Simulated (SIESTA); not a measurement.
Cu3O2:

```
CELL_PARAMETERS angstrom
-2.02298 2.02298 3.67362
2.02298 -2.02298 3.67362
2.02298 2.02298 -3.67362
ATOMIC_POSITIONS crystal
Cu 0.00000 0.00000 0.00000
Cu 0.75000 0.25000 0.50000
Cu 0.25000 0.75000 0.50000
O 0.50000 0.00000 0.50000
O 0.00000 0.50000 0.50000
```

The cell comes from a database or a generator and needn't be the stable form of this composition.

Base run:

```yaml
Program: SIESTA 5.4.2
Functional: PBEsol
Potentials_or_basis: PseudoDojo 0.4 standard (PBEsol files)
Basis: DZP (energy shift 0.003 Ry; two zetas on semicore shells)
Grid_cutoff: 800 Ry
Energy_shift: 0.003 Ry
k_mesh: 7 × 7 × 7
Occupations: fermi-dirac, width 0.05 eV
Spin: no spin polarisation
Hubbard_terms: Cu d U = 6 eV
```

Its results: band gap on the k mesh none (metal or under the smearing width); pressure -3.4 GPa.

Question: The run is repeated on the same cell with these changes: k mesh from 7 × 7 × 7 to 9 × 9 × 9; hubbard terms from Cu d U = 6 eV to none. What comes out?

Answer: Band gap on the k mesh none (metal or under the smearing width); pressure -4.9 GPa.

Several settings changed at once, so the effect can't be laid on one alone.

Caveats: short orbitals over semicore shells can move pressures by several GPa; the basis of atomic orbitals isn't converged, which shifts pressures, moduli and gaps; an odd number of electrons without spin polarisation forces a metal; a magnetic or distorted state may lie lower; the run has no spin polarisation; U without spin polarisation on a metal has little footing (some runs); semilocal functionals often make such compounds metallic where correlation or magnetic order opens a gap, which also shifts bond lengths (some runs).

Cost: of two timed runs behind this (inputs of 5 atoms), the shorter took 1.7 min of wall time and the longer 3.5 min, on one thread of Arm Neoverse V1 or Arm Neoverse V2. Of these: PBEsol band structure, 1.7 min. Launch command: `siesta Cu3O2.fdf > Cu3O2.out 2>&1`. The hosts were shared with other jobs, which can slow a run.
